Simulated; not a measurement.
Nudged elastic band run: Mg$_{8}$SiO$_{8}$

Input:

```yaml
crystal:
  lattice:
    - [0.0, 4.097, 4.097]
    - [4.097, 0.0, 4.097]
    - [4.097, 4.097, 0.0]
  atoms:
    - { symbol: Mg, position: [-0.03303277, -0.03237202, 0.03878074] }
    - { symbol: O, position: [0.26377065, 0.26471024, 0.25267174] }
    - { symbol: Mg, position: [0.07972021, 0.08190966, 0.25710645] }
    - { symbol: O, position: [0.22817184, 0.22914528, 0.8134579] }
    - { symbol: Mg, position: [-0.03273057, 0.52719741, 0.03729578] }
    - { symbol: O, position: [0.26336211, 0.71917641, 0.25303319] }
    - { symbol: Mg, position: [-0.00321608, 0.48662311, 0.529961] }
    - { symbol: O, position: [0.2794486, 0.727078, 0.76627749] }
    - { symbol: Mg, position: [0.52510771, -0.03257739, 0.03976027] }
    - { symbol: O, position: [0.71751047, 0.26499708, 0.25242732] }
    - { symbol: Mg, position: [0.48557866, -0.00239005, 0.5301466] }
    - { symbol: O, position: [0.72558653, 0.28151373, 0.76631655] }
    - { symbol: Mg, position: [0.49492927, 0.49673262, 0.01200546] }
    - { symbol: O, position: [0.72559237, 0.72601565, 0.32196213] }
    - { symbol: Mg, position: [0.48554015, 0.48664348, 0.53004703] }
    - { symbol: O, position: [0.72593902, 0.72681882, 0.76629809] }
    - { symbol: Si, position: [0.93245592, 0.93710086, 0.69545684] }
basis:
  ecutwfc: 420.0
kpoints:
  mp_grid: { grid: [2, 2, 2] }
hamiltonian:
  xc: pbe
  dispersion: d3bj
  pseudopotentials: { kind: paw, paw: { folder: soft_1 } }
scf:
  occupations: { method: fermi_dirac, width: 0.05 }
  lower_state_search: "off"
neb:
  images: 5
  f_tol: 0.05
  initial_path: idpp
  max_iterations: 80
  spring: { min: 2.0, max: 10.0 }
  final_atoms:
    - { symbol: Mg, position: [-0.01209379, 0.0038205, 0.00378816] }
    - { symbol: O, position: [0.18659408, 0.27121356, 0.27118909] }
    - { symbol: Mg, position: [-0.03851368, -0.02628522, 0.53238255] }
    - { symbol: O, position: [0.23356208, 0.21911774, 0.77382074] }
    - { symbol: Mg, position: [-0.03838274, 0.53232974, -0.02638318] }
    - { symbol: O, position: [0.23360221, 0.77358668, 0.21907648] }
    - { symbol: Mg, position: [-0.0396347, 0.53251376, 0.53249395] }
    - { symbol: O, position: [0.23350956, 0.77329801, 0.77308302] }
    - { symbol: Mg, position: [0.46985251, 0.0136731, 0.01378943] }
    - { symbol: O, position: [0.74737021, 0.23543575, 0.23531621] }
    - { symbol: Mg, position: [0.46960552, 0.01380164, 0.50267166] }
    - { symbol: O, position: [0.74707187, 0.23556212, 0.78126665] }
    - { symbol: Mg, position: [0.46967405, 0.50267466, 0.01360492] }
    - { symbol: O, position: [0.74712043, 0.78127872, 0.23569804] }
    - { symbol: Mg, position: [0.74201221, 0.4191074, 0.41905481] }
    - { symbol: O, position: [0.67778845, 0.77405756, 0.77399701] }
    - { symbol: Si, position: [1.30407046, 0.56463941, 0.56438596] }
  order_check: true
```

Command:

```bash
$ dft run input.yaml --threads 1 --pin off --max-ram 3072MiB --backend cpu --events-out ev --progress --plain --runs-dir out
```

Output, in part (warnings, iteration lines):

```
NEB end point (image 0): max|allowed force component| = 2.527e-2 eV/Å (the criterion of neb.relax_end_points is 1.000e-2)
NEB end point (image 6): max|allowed force component| = 1.370e-2 eV/Å (the criterion of neb.relax_end_points is 1.000e-2)
NEB iter   1: max|band force component| = 1.116e1 eV/Å  barrier→ = 5.0839 eV  barrier← = 5.0840 eV  Δτ_max = 0.1623 Å  (69 SCF iters)
NEB iter   2: max|band force component| = 3.195e0 eV/Å  barrier→ = 2.7870 eV  barrier← = 2.7871 eV  Δτ_max = 0.1592 Å  (42 SCF iters)
NEB iter   3: max|band force component| = 1.408e0 eV/Å  barrier→ = 1.9708 eV  barrier← = 1.9708 eV  Δτ_max = 0.0748 Å  (41 SCF iters)
NEB iter   4: max|band force component| = 7.657e-1 eV/Å  barrier→ = 1.7774 eV  barrier← = 1.7775 eV  Δτ_max = 0.1138 Å  (38 SCF iters)
NEB iter   5: max|band force component| = 6.696e-1 eV/Å  barrier→ = 1.6048 eV  barrier← = 1.6048 eV  Δτ_max = 0.1972 Å  (39 SCF iters)
NEB iter   6: max|band force component| = 1.261e0 eV/Å  barrier→ = 1.6116 eV  barrier← = 1.6117 eV  Δτ_max = 0.1000 Å  (43 SCF iters)
NEB iter   7: max|band force component| = 1.188e0 eV/Å  barrier→ = 1.5679 eV  barrier← = 1.5680 eV  Δτ_max = 0.0998 Å  (41 SCF iters)
NEB iter   8: max|band force component| = 1.568e0 eV/Å  barrier→ = 1.5600 eV  barrier← = 1.5601 eV  Δτ_max = 0.0503 Å  (44 SCF iters)
[... lines left out ...]
NEB iter  80: max|band force component| = 1.455e-1 eV/Å  barrier→ = 0.9071 eV  barrier← = 0.9071 eV  CI = image 1  Δτ_max = 0.0287 Å  (30 SCF iters)
Error: NEB band did not converge after 80 iterations, 1 of which met `neb.f_tol` and sent the band, or an image, back on the path (`neb.climbing`): max|band force component| = 1.45e-1 eV/Å (threshold 5.0e-2); raise `neb.max_iterations` in a new run, which can start from the last band evaluated …
```

It did not converge within its limit. The band force fell under the threshold earlier too, but the program's further tests of the path sent the band on. The band didn't meet its force threshold, so its energies are provisional: the largest band force was still 0.15 eV/Å, and over the last iterations the top moved between 0.91 and 0.92 eV. Neighbouring images lie up to 2.2 Å apart, so the band is torn or far too coarse. Limits of this set-up: coarse k mesh, a small cell, in which the defect meets its images.

Final band (atoms are numbered from 1 in the order of the input):

| image | path coordinate (Å) | energy (eV) | Mg1–Si17 (Å) | Mg3–O4 (Å) | O4–Mg15 (Å) |
| --- | --- | --- | --- | --- | --- |
| 0 | 0.00 | 0.00 | 2.19 | 2.10 | 2.11 |
| 1 | 1.58 | 0.91 | 2.26 | 2.85 | 1.99 |
| 2 | 2.28 | 0.17 | 2.23 | 3.00 | 1.98 |
| 3 | 3.57 | 0.38 | 2.47 | 2.79 | 1.97 |
| 4 | 4.34 | 0.80 | 2.71 | 2.34 | 2.03 |
| 5 | 5.12 | 0.13 | 2.91 | 2.17 | 2.18 |
| 6 | 7.32 | 0.00 | 3.66 | 3.44 | 3.04 |

Run time: 29 min on 1 thread of Arm Neoverse V2 (shared host), peak memory 0.64 GiB.
